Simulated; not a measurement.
# Cu3O2 (I4/mmm): notebook

One crystal, Cu3O2, is run at these levels: PBEsol; tasks: relaxation of cell and atoms.

Program: an electronic-structure code. These are calculated values, not measurements. Logs are shortened: lines on timing, memory, paths and dates and some standing lists are left out, and cuts for length are marked.

## Step 1: The crystal as given

It takes space group I4/mmm (No. 139, tetragonal). Conventional cell: a = 4.046 Å, b = 4.046 Å, c = 7.347 Å, α = 90.00°, β = 90.00°, γ = 90.00°. Around Cu (site symmetry 4/mmm) lie 4 O at 2.02 Å. Cu (site symmetry -4m2) has 2 O at 1.84 Å as nearest neighbours. O (site symmetry mmm) has 4 Cu at 1.84 to 2.02 Å as nearest neighbours.

The cell comes from a database or a generator and needn't be the stable form of this composition.

## Step 2: Relaxation of cell and atoms, PBEsol

Contents of input.yaml:

```yaml
crystal:
  lattice:
    - [-2.022982, 2.022982, 3.673617]
    - [2.022982, -2.022982, 3.673617]
    - [2.022982, 2.022982, -3.673617]
  atoms:
    - { symbol: Cu, position: [0.0, 0.0, 0.0] }
    - { symbol: Cu, position: [0.75, 0.25, 0.5] }
    - { symbol: Cu, position: [0.25, 0.75, 0.5] }
    - { symbol: O, position: [0.5, 0.0, 0.5] }
    - { symbol: O, position: [0.0, 0.5, 0.5] }
hamiltonian:
  xc: pbesol
  pseudopotentials: { kind: paw }
kpoints:
  mp_grid: { grid: [9, 9, 9] }
scf:
  occupations: { method: fermi_dirac, width: 0.05 }
output:
  forces: true
  stress: true
  eigenvalues: true
relax:
  f_tol: 0.01
  max_steps: 40
  cell: { stress_tol: 0.05 }
```

Potentials or basis: built-in PAW.

Run with:

```sh
dft run input.yaml --threads 2 --pin off --max-ram 5632MiB --backend cpu --events-out ev --progress --plain --runs-dir out
```

Output:

```text
Warning: RAYON_NUM_THREADS=2 ignored (pool sized by the plan → 2); use --threads N
Engine: dft, x86_64-unknown-linux-gnu
Pseudopotentials: kind: paw
Pseudopotential: Cu, paw, valence charge 19, recommended cutoff 420 eV (normal), Cu.paw
Pseudopotential: O, paw, valence charge 6, recommended cutoff 420 eV (normal), O.paw
Functional definition: PBEsol
  exchange = pbesol_x
  correlation = pbesol_c
Crystal: 5 atoms, lattice volume = 60.136 Å³
Basis set: ecut = 420 eV, 1209 PW (Γ), exchange–correlation on 64×64×64 points (8 copies of the dense FFT grid, shifted against one another)
Bands: 42, of which v1, the nominal top of the filled ones, is band 35 counted from 1 (34 counted from 0)
Symmetry: 16 space group operations
Space group: I4/mmm (ITA 139), of the structure as read, at distance tolerance 3.9e-5 Å
k-points: 75 of 729
Non-local potential: Cu, projectors of the file, l = 0: 3, l = 1: 2, l = 2: 3, l = 3: 1
Non-local potential: O, projectors of the file, l = 0: 2, l = 1: 2, l = 2: 1
PAW form: soft (Blöchl's): semilocal exchange-correlation on the pseudo side does not see the compensation charge
PAW frozen core: Cu, regenerated for the run's functional, and the local potential with it (the file was generated under x = pbe(κ = 0.804, μ = 0.2195149727645171), c = pbe(β = 0.06672455060314922))
PAW frozen core: O, regenerated for the run's functional, and the local potential with it (the file was generated under x = pbe(κ = 0.804, μ = 0.2195149727645171), c = pbe(β = 0.06672455060314922))
PAW one-centre angular grid: Cu, 590 points (default); XC on 64 Gauss nodes
PAW one-centre angular grid: O, 110 points (default); XC on 64 Gauss nodes
Initial density: superposition of atomic densities (neutral atoms: chi_scale 0, normalization atom), corrected by the library's trained network
Initial wavefunctions: pseudopotential atomic-orbital guess
Functional: x = pbesol(κ = 0.804, μ = 0.12345679012345678), c = pbesol(β = 0.046)
SCF iter   1: F=—  HF=-20884.510363 eV  |F-HF|=—  |Δ(HF+E_count)|=         —  Δρ=1.98e-2  dr2=1.44e-1  ethr=1.77e-3  ⟨swp⟩=6.0  Hψ=11891  notcnv=0  defer=8
preconditioner: auto → LDOS  [metal: Δε(μ)=0.018 eV  Ē_g=10.768 eV  σ=0.050 eV  W_gap=0.09  n_scr=22 (ndim 8)  ℏωp=32.1 eV  f_vac=0.087  D(μ)=2.01/eV (n_scr^D=14)  β→1.0]
SCF iter   2: F=—  HF=-20884.667589 eV  |F-HF|=—  |Δ(HF+E_count)|=   1.57e-1  Δρ=4.39e-2  dr2=6.61e-1  ethr=2.09e-4  ⟨swp⟩=3.0  Hψ=7050  notcnv=0  defer=154  recentre
SCF iter   3: F=—  HF=-20884.475226 eV  |F-HF|=—  |Δ(HF+E_count)|=   1.92e-1  Δρ=4.78e-3  dr2=8.12e-3  ethr=2.09e-4  ⟨swp⟩=3.0  Hψ=6184  notcnv=0  defer=154
SCF iter   4: F=—  HF=-20884.473304 eV  |F-HF|=—  |Δ(HF+E_count)|=   1.92e-3  Δρ=5.07e-4  dr2=7.02e-5  ethr=1.18e-5  ⟨swp⟩=2.0  Hψ=4987  notcnv=0  defer=153
SCF iter   5: F=—  HF=-20884.473306 eV  |F-HF|=—  |Δ(HF+E_count)|=   1.83e-6  Δρ=3.19e-4  dr2=3.94e-5  ethr=1.02e-7  ⟨swp⟩=2.0  Hψ=5207  notcnv=0  defer=153
SCF iter   6: F=—  HF=-20884.473304 eV  |F-HF|=—  |Δ(HF+E_count)|=   2.07e-6  Δρ=1.17e-4  dr2=5.81e-6  ethr=5.71e-8  ⟨swp⟩=1.1  Hψ=3002  notcnv=0  defer=153
SCF iter   7: F=—  HF=-20884.473303 eV  |F-HF|=—  |Δ(HF+E_count)|=   9.25e-7  Δρ=3.20e-5  dr2=4.35e-7  ethr=8.42e-9  ⟨swp⟩=2.3  Hψ=4023  notcnv=0  defer=153
SCF iter   8: F=-20884.473303 eV  HF=-20884.473303 eV  |F-HF|=2.26e-9  |Δ(HF+E_count)|=   3.98e-8  Δρ=2.69e-6  dr2=2.45e-9  ethr=1.45e-10  ⟨swp⟩=8.1  Hψ=11907  notcnv=0
SCF 1 converged in 8 iterations: F = -20884.473303 eV  dr2 = 2.45e-9
relax step   1: F+E_penalty+E_count = -20884.47330330 eV  Δ(F+E_penalty+E_count) = +0.000e0 eV  max|allowed force component| = 5.898e-18 eV/Å  Δτ_max = 0.0000 Å  P = -6.215 GPa  Ω = 60.136 Å³  (8 SCF iters, dr2 threshold 1.00e-7 eV, accepted)
Crystal: 5 atoms, lattice volume = 58.767 Å³
Basis set: ecut = 420 eV, 1161 PW (Γ), exchange–correlation on 64×64×64 points (8 copies of the dense FFT grid, shifted against one another)
Initial density: handed on by an earlier stage of this run
Initial wavefunctions: those handed on with the density
iter 1 solved again at ethr=2.06e-5 eV; its pass at ethr=3.10e-3 eV (dr2=1.42e-2 eV) is discarded
SCF iter   1: F=—  HF=-20884.519317 eV  |F-HF|=—  |Δ(HF+E_count)|=         —  Δρ=6.07e-3  dr2=1.43e-2  ethr=2.06e-5  ⟨swp⟩=1.9  Hψ=13271  notcnv=0
[... 57 lines left out ...]
iter 1 solved again at ethr=6.79e-8 eV; its pass at ethr=3.10e-3 eV (dr2=4.68e-5 eV) is discarded
SCF iter   1: F=—  HF=-20884.529023 eV  |F-HF|=—  |Δ(HF+E_count)|=         —  Δρ=1.83e-5  dr2=4.69e-8  ethr=6.79e-8  ⟨swp⟩=3.1  Hψ=19086  notcnv=0
preconditioner: auto → LDOS  [metal: Δε(μ)=0.029 eV  Ē_g=11.215 eV  σ=0.050 eV  W_gap=0.15  n_scr=14 (ndim 8)  ℏωp=32.9 eV  f_vac=0.079  D(μ)=1.86/eV (n_scr^D=14)  β→1.0]
SCF iter   2: F=—  HF=-20884.529019 eV  |F-HF|=—  |Δ(HF+E_count)|=   4.24e-6  Δρ=1.13e-5  dr2=4.11e-8  ethr=6.79e-11  ⟨swp⟩=2.4  Hψ=5873  notcnv=0
SCF iter   3: F=—  HF=-20884.529019 eV  |F-HF|=—  |Δ(HF+E_count)|=   5.01e-9  Δρ=6.77e-6  dr2=1.58e-8  ethr=5.95e-11  ⟨swp⟩=2.0  Hψ=5003  notcnv=0
SCF iter   4: F=—  HF=-20884.529019 eV  |F-HF|=—  |Δ(HF+E_count)|=   4.25e-9  Δρ=1.76e-6  dr2=1.19e-9  ethr=2.29e-11  ⟨swp⟩=2.0  Hψ=4549  notcnv=0
SCF iter   5: F=—  HF=-20884.529019 eV  |F-HF|=—  |Δ(HF+E_count)|=  6.91e-11  Δρ=8.36e-7  dr2=2.60e-10  ethr=1.73e-12  ⟨swp⟩=1.2  Hψ=3164  notcnv=0
SCF iter   6: F=—  HF=-20884.529019 eV  |F-HF|=—  |Δ(HF+E_count)|=  2.91e-11  Δρ=4.23e-7  dr2=6.99e-11  ethr=1.00e-12  ⟨swp⟩=1.0  Hψ=3150  notcnv=0
SCF iter   7: F=-20884.529019 eV  HF=-20884.529019 eV  |F-HF|=1.46e-11  |Δ(HF+E_count)|=  1.09e-11  Δρ=6.22e-8  dr2=1.47e-12  ethr=1.00e-12  ⟨swp⟩=4.0  Hψ=9760  notcnv=0
SCF 7 converged in 7 iterations: F = -20884.529019 eV  dr2 = 1.47e-12
relax step   7: F+E_penalty+E_count = -20884.52901892 eV  Δ(F+E_penalty+E_count) = +3.815e-4 eV  max|allowed force component| = 7.633e-18 eV/Å  Δτ_max = 0.0000 Å  P = -0.009 GPa  Ω = 57.211 Å³  stress off target by 1.96e-2 GPa  SCF on the basis re-selected at this cell (its energy is not comparable with the rows above)  (7 SCF iters)
basis re-selected at this cell: Δ(F+E_penalty+E_count) = +3.815e-4 eV, ΔP = -0.005 GPa vs the last step (what re-selecting the basis moved, of the pressure what is left beyond the Pulay correction that the steps carried, after the strain that the cell walked since its last selection, with what the two solves' SCF thresholds leave and, on support functions, any second-order correction that the steps lacked; it is no measure of the basis error at this ecutwfc). This SCF's stress stands 1.96e-2 GPa from its target on what of the cell is left free (relax.cell.stress_tol is 5.00e-2 GPa) and its largest allowed force component is 7.63e-18 eV/Å (relax.f_tol is 1.00e-2 eV/Å): within both
SCF converged after 7 iterations
Free energy (F): -20884.529019 eV
Harris-Foulkes:  -20884.529019 eV  (|F-HF|=1.46e-11)
Internal energy: -20884.513452 eV  (E = F + TS)
E sigma→0 (E₀):  -20884.521236 eV
Entropy (-TS):   -0.015567 eV (-3.113 meV/atom)
Fermi energy:    11.302683 eV
--- Per-component energies (eV) ---
  E_band       = -1349.691806
  E_kinetic    = 1243.050754
  E_local      = -14987.667697  (includes V_loc(G=0)·N_el)
  E_nonlocal   = 1279.351986
  E_hartree    = 6532.512576
  E_xc         = -408.434246
  E_vxc        = -527.479418  (∫ρ·V_xc dr)
  E_paw        = -5185.480959  (= ΣΔE_a)
  E_vpaw       = -1421.978235  (= ΣTr[D̂ρ^β])
  E_aug_tail   = 0.005606  (compensation charges beyond the density's cutoff)
  E_ewald      = -9358.540655
  E_core_change = 0.689182  (= ΣΔE_core)
  E_smearing   = -0.015567  (= −TS)
  E_closure    = -0.000000  (closes the sum)
  Σ components = -20884.529019   (vs F -20884.529019, Δ=0.00e0)
--- Forces (eV/Å), atoms counted from 1 ---
  atom   1  Cu    -0.00000000     0.00000000     0.00000000
  atom   2  Cu     0.00000000     0.00000000     0.00000000
  atom   3  Cu    -0.00000000    -0.00000000    -0.00000000
  atom   4  O      0.00000000     0.00000000    -0.00000000
  atom   5  O     -0.00000000    -0.00000000     0.00000000
  max |Σ_I F_I| component: 5.20e-18 eV/Å
--- Stress (GPa, compression-positive) ---
       -0.004405       0.000000       0.000000
        0.000000      -0.004405      -0.000000
        0.000000      -0.000000      -0.019631
  P = ⅓ Tr σ = -0.0095 GPa (-0.095 kbar)
--- Band table (eV; the first three rows and the last of 75) ---
  k-point 0: bands = ["-101.0365", "-100.7020", "-100.6999", "-58.5833", "-58.5833", "-58.5406", "-58.4449", "-58.4437", "-58.1424", "-58.1424", "-58.1258", "-58.1258", "-8.1935", "-6.7929", "4.3552", "5.3370", "5.3370", "5.9501", "6.2736", "7.9832", "8.1088", "8.1088", "8.2167", "8.8028", "8.8028", "8.9118", "8.9655", "9.0646", "9.3151", "9.3151", "9.6060", "9.7915", "10.4341", "10.4341", "11.7308", "11.8226", "16.4213", "16.4213", "18.3659", "18.6233", "22.2162", "22.4416"]
  k-point 1: bands = ["-101.0365", "-100.7019", "-100.7000", "-58.5836", "-58.5833", "-58.5403", "-58.4447", "-58.4439", "-58.1425", "-58.1403", "-58.1280", "-58.1257", "-8.1202", "-6.8294", "4.2782", "5.1197", "5.3725", "5.9562", "6.3697", "7.7018", "8.1221", "8.1583", "8.2884", "8.3813", "8.4636", "8.9800", "9.2652", "9.2928", "9.3082", "9.3593", "9.7084", "9.9062", "10.4791", "10.5304", "11.5493", "12.0132", "15.3475", "16.8939", "18.7067", "19.7375", "22.5976", "22.5998"]
  k-point 2: bands = ["-101.0365", "-100.7016", "-100.7003", "-58.5843", "-58.5832", "-58.5394", "-58.4446", "-58.4444", "-58.1427", "-58.1351", "-58.1333", "-58.1254", "-7.9270", "-6.9193", "4.0868", "4.5983", "5.3982", "5.9764", "6.2911", "7.3292", "8.1069", "8.1940", "8.2672", "8.4288", "8.4870", "9.0838", "9.1273", "9.2691", "9.3036", "9.5266", "9.5454", "10.4210", "10.5897", "11.0613", "11.2845", "12.4718", "13.8361", "17.8532", "19.4657", "20.6641", "20.9917", "23.3754"]
  k-point 74: bands = ["-101.0365", "-100.7020", "-100.6999", "-58.5836", "-58.5835", "-58.5370", "-58.4475", "-58.4446", "-58.1416", "-58.1416", "-58.1265", "-58.1264", "-7.7256", "-7.2112", "3.1732", "5.6522", "5.8932", "6.9741", "7.1200", "7.5199", "7.5654", "7.6452", "7.7673", "7.9253", "8.3771", "8.7405", "9.0021", "9.2100", "9.3798", "9.4483", "9.5447", "9.7391", "10.0111", "10.9551", "10.9729", "14.9287", "15.9814", "16.9164", "17.7564", "19.0615", "21.7976", "24.3366"]
--- Relaxed structure (5 steps of the walk, 5 accepted, 2 SCFs on fresh bases) ---
  F+E_penalty+E_count = -20884.52901892 eV   max|allowed force component| = 7.633e-18 eV/Å   (the final SCF, on the basis selected at the relaxed cell)
  cell:  # Å, volume = 57.2108 Å³
    - [-1.984783998728708, 1.984783998728708, 3.630709386011545]
    - [1.984783998728708, -1.984783998728708, 3.630709386011545]
    - [1.984783998728708, 1.984783998728708, -3.630709386011545]
  atoms:
    - { symbol: Cu, position: [3.5329062013401543e-37, 3.718848632989636e-37, 7.25175483432979e-37] }
    - { symbol: Cu, position: [0.75, 0.25, 0.49999999999999994] }
    - { symbol: Cu, position: [0.25, 0.75, 0.49999999999999994] }
    - { symbol: O, position: [0.49999999999999994, -3.9601813459663634e-35, 0.49999999999999994] }
    - { symbol: O, position: [-2.9951399763836915e-35, 0.49999999999999994, 0.49999999999999994] }
```

It took 12 s on 2 threads of AMD EPYC 9R45 (Zen 5), shared host; peak memory 0.53 GiB.

Results:

| Item | Value |
| --- | --- |
| Free energy | -20884.5290 eV |
| Relaxed volume | 11.44 Å³/atom |
| Relaxed cell | a = 4.589 Å, b = 4.589 Å, c = 4.589 Å, α = 128.75°, β = 128.75°, γ = 75.42° |
| Space group after relaxing (to 0.05 Å) | I4/mmm (No. 139) |
| Energy gained by relaxing | 11.1 meV/atom |
| Ionic steps | 7 |
| Pressure after relaxing | 0.0 GPa |
| Band gap on the k mesh | none (metal or under the smearing width) |

The path:
| step | energy change (eV) | largest force (eV/Å) | volume (Å³) |
| --- | --- | --- | --- |
| 1 | 0.0000 | 0.0000 | 60.14 |
| 2 | -0.0435 | 0.0000 | 58.77 |
| 3 | -0.0635 | 0.0000 | 57.17 |
| 4 | -0.0632 | 0.0000 | 57.31 |
| 5 | -0.0557 | 0.0000 | 57.31 |
| 6 | -0.0561 | 0.0000 | 57.21 |
| 7 | -0.0557 | 0.0000 | 57.21 |

Final structure:
```cif
data_structure
_symmetry_space_group_name_H-M 'P 1'
_symmetry_Int_Tables_number 1
_cell_length_a 4.5892
_cell_length_b 4.5892
_cell_length_c 4.5892
_cell_angle_alpha 128.749
_cell_angle_beta 128.749
_cell_angle_gamma 75.415
_cell_volume 57.21
loop_
_atom_site_label
_atom_site_type_symbol
_atom_site_fract_x
_atom_site_fract_y
_atom_site_fract_z
_atom_site_occupancy
Cu1 Cu 0.00000 0.00000 0.00000 1
Cu2 Cu 0.75000 0.25000 0.50000 1
Cu3 Cu 0.25000 0.75000 0.50000 1
O1 O 0.50000 0.00000 0.50000 1
O2 O 0.00000 0.50000 0.50000 1
```

Caveat: the plane-wave basis is chosen anew once the cell has moved, so the energies of steps on either side of that aren't comparable; the pressure holds a Pulay correction of +0.5 GPa for the finite cutoff; an odd number of electrons without spin polarisation forces a metal; a magnetic or distorted state may lie lower; the run has no spin polarisation; semilocal functionals often make such compounds metallic where correlation or magnetic order opens a gap, which also shifts bond lengths; the PAW data sets come from PBE, with cores solved anew for the run's functional, which leaves a small shift of forces and pressure.

## Step 3: Relaxation of cell and atoms, PBEsol, target pressure 2 GPa, at which the enthalpy is minimised

input.yaml, as its differences from that of step 2:

```diff
@@ -22,2 +22,6 @@
   eigenvalues: true
+  write_density: true
+  write_potential: true
+  elf: true
+  volumetric_format: npy
 relax:
@@ -25,2 +29,2 @@
   max_steps: 40
-  cell: { stress_tol: 0.05 }
+  cell: { stress_tol: 0.05, p_target: 2.0 }
```

Potentials or basis: built-in PAW.

Run with:

```sh
dft run input.yaml --threads 2 --pin off --max-ram 5632MiB --backend cpu --events-out ev --progress --plain --runs-dir out
```

Output:

```text
Warning: RAYON_NUM_THREADS=2 ignored (pool sized by the plan → 2); use --threads N
Engine: dft, x86_64-unknown-linux-gnu
Pseudopotentials: kind: paw
Pseudopotential: Cu, paw, valence charge 19, recommended cutoff 420 eV (normal), Cu.paw
Pseudopotential: O, paw, valence charge 6, recommended cutoff 420 eV (normal), O.paw
Functional definition: PBEsol
  exchange = pbesol_x
  correlation = pbesol_c
Crystal: 5 atoms, lattice volume = 60.136 Å³
[... 143 lines left out ...]
  k-point 2: bands = ["-100.8064", "-100.4379", "-100.4365", "-58.3543", "-58.3533", "-58.3084", "-58.1796", "-58.1789", "-57.8814", "-57.8729", "-57.8710", "-57.8623", "-7.7254", "-6.6859", "4.3191", "4.7884", "5.5913", "6.1812", "6.4946", "7.5319", "8.3404", "8.4484", "8.5007", "8.6612", "8.7223", "9.3292", "9.3964", "9.5338", "9.5759", "9.7956", "9.8168", "10.7055", "10.8546", "11.3636", "11.5903", "12.7739", "14.1158", "18.1857", "19.8944", "21.0588", "21.3121", "23.7590"]
  k-point 74: bands = ["-100.8064", "-100.4384", "-100.4360", "-58.3537", "-58.3536", "-58.3064", "-58.1822", "-58.1790", "-57.8802", "-57.8801", "-57.8635", "-57.8634", "-7.5327", "-6.9766", "3.3695", "5.8555", "6.1030", "7.2183", "7.3340", "7.7717", "7.8016", "7.8779", "7.9833", "8.1557", "8.6095", "8.9783", "9.2624", "9.4602", "9.6476", "9.7116", "9.8170", "10.0244", "10.2995", "11.2288", "11.2489", "15.3306", "16.2880", "17.2368", "18.0861", "19.4009", "22.2781", "24.7145"]
--- Relaxed structure (5 steps of the walk, 5 accepted, 2 SCFs on fresh bases) ---
  F+E_penalty+E_count = -20884.52345764 eV   max|allowed force component| = 1.388e-18 eV/Å   (the final SCF, on the basis selected at the relaxed cell)
  cell:  # Å, volume = 56.2775 Å³
    - [-1.9695594438848516, 1.9695594438848516, 3.626909813014699]
    - [1.9695594438848516, -1.9695594438848516, 3.626909813014699]
    - [1.9695594438848516, 1.9695594438848516, -3.626909813014699]
  atoms:
    - { symbol: Cu, position: [3.63193947125029e-36, 7.676187359626519e-36, 1.1277408479541071e-35] }
    - { symbol: Cu, position: [0.7499999999999999, 0.24999999999999997, 0.49999999999999994] }
    - { symbol: Cu, position: [0.24999999999999997, 0.7499999999999999, 0.49999999999999994] }
    - { symbol: O, position: [0.49999999999999994, -2.9708381679125545e-35, 0.49999999999999994] }
    - { symbol: O, position: [1.461161447862201e-35, 0.49999999999999994, 0.49999999999999994] }
```

rho_z.tsv:

```text
# z_ang	rho[e/angstrom^3]
# format = dft-planar-average/11
# lattice	-1.969559444	1.969559444	3.626909813
# lattice	1.969559444	-1.969559444	3.626909813
# lattice	1.969559444	1.969559444	-3.626909813
# sites	5
# site	29	0.000000000	0.000000000	0.000000000
# site	29	0.000000000	1.969559444	1.813454907
# site	29	1.969559444	-0.000000000	1.813454907
# site	8	-0.000000000	1.969559444	-0.000000000
# site	8	1.969559444	0.000000000	0.000000000
0.000000	1.375750e0
0.142908	1.297231e0
0.285816	1.095783e0
0.428724	8.490944e-1
0.571631	6.295677e-1
0.714539	4.750642e-1
[... 24 lines left out ...]
4.287236	1.095783e0
4.430144	1.297231e0
```

v_z.tsv:

```text
# z_ang	v_es[eV]	v_tot[eV]
# format = dft-planar-average/11
# xc	pbesol
# density_cutoff_ev	1680
# datasets	Cu=:simpson_from_first_knot:soft:shift=-1116002	O=:simpson_from_first_knot:soft:shift=-234619
# lattice	-1.969559444	1.969559444	3.626909813
# lattice	1.969559444	-1.969559444	3.626909813
# lattice	1.969559444	1.969559444	-3.626909813
# sites	5
# site	29	0.000000000	0.000000000	0.000000000
# site	29	0.000000000	1.969559444	1.813454907
# site	29	1.969559444	-0.000000000	1.813454907
# site	8	-0.000000000	1.969559444	-0.000000000
# site	8	1.969559444	0.000000000	0.000000000
0.000000	9.362759e0	1.012508e-1
0.142908	9.392968e0	1.805449e-1
0.285816	9.482180e0	3.367826e-1
0.428724	9.625804e0	4.432221e-1
0.571631	9.801758e0	4.584204e-1
0.714539	9.946304e0	3.521710e-1
[... 24 lines left out ...]
4.287236	9.482180e0	3.367826e-1
4.430144	9.392968e0	1.805449e-1
```

Run time: 13 s. Hardware: 2 threads of AMD EPYC 9R45 (Zen 5), shared host; peak memory 0.53 GiB.

Results:

```yaml
Free_energy: -20884.5235 eV
Relaxed_volume: 11.26 Å³/atom
Relaxed_cell: a = 4.573 Å, b = 4.573 Å, c = 4.573 Å, α = 128.98°, β = 128.98°, γ = 75.05°
Space_group_after_relaxing_to_0.05_Å: I4/mmm (No. 139)
Energy_change_on_relaxing_the_enthalpy_is_what_falls: -10.0 meV/atom
Ionic_steps: 7
Pressure_after_relaxing: 2.0 GPa
Band_gap_on_the_k_mesh: none (metal or under the smearing width)
```

Step by step:
```
step  energy change (eV)  largest force (eV/Å)  volume (Å³)
   1              0.0000                0.0000        60.14
   2             -0.0530                0.0000        58.27
   3             -0.0583                0.0000        56.16
   4             -0.0609                0.0000        56.40
   5             -0.0516                0.0000        56.40
   6             -0.0506                0.0000        56.28
   7             -0.0502                0.0000        56.28
```

Final structure:
```
CELL_PARAMETERS angstrom
-1.96956 1.96956 3.62691
1.96956 -1.96956 3.62691
1.96956 1.96956 -3.62691
ATOMIC_POSITIONS crystal
Cu 0.00000 0.00000 0.00000
Cu 0.75000 0.25000 0.50000
Cu 0.25000 0.75000 0.50000
O 0.50000 0.00000 0.50000
O 0.00000 0.50000 0.50000
```

Caveat: the plane-wave basis is chosen anew once the cell has moved, so the energies of steps on either side of that aren't comparable; the pressure holds a Pulay correction of +0.5 GPa for the finite cutoff; an odd number of electrons without spin polarisation forces a metal; a magnetic or distorted state may lie lower; the run has no spin polarisation; semilocal functionals often make such compounds metallic where correlation or magnetic order opens a gap, which also shifts bond lengths; the PAW data sets come from PBE, with cores solved anew for the run's functional, which leaves a small shift of forces and pressure.
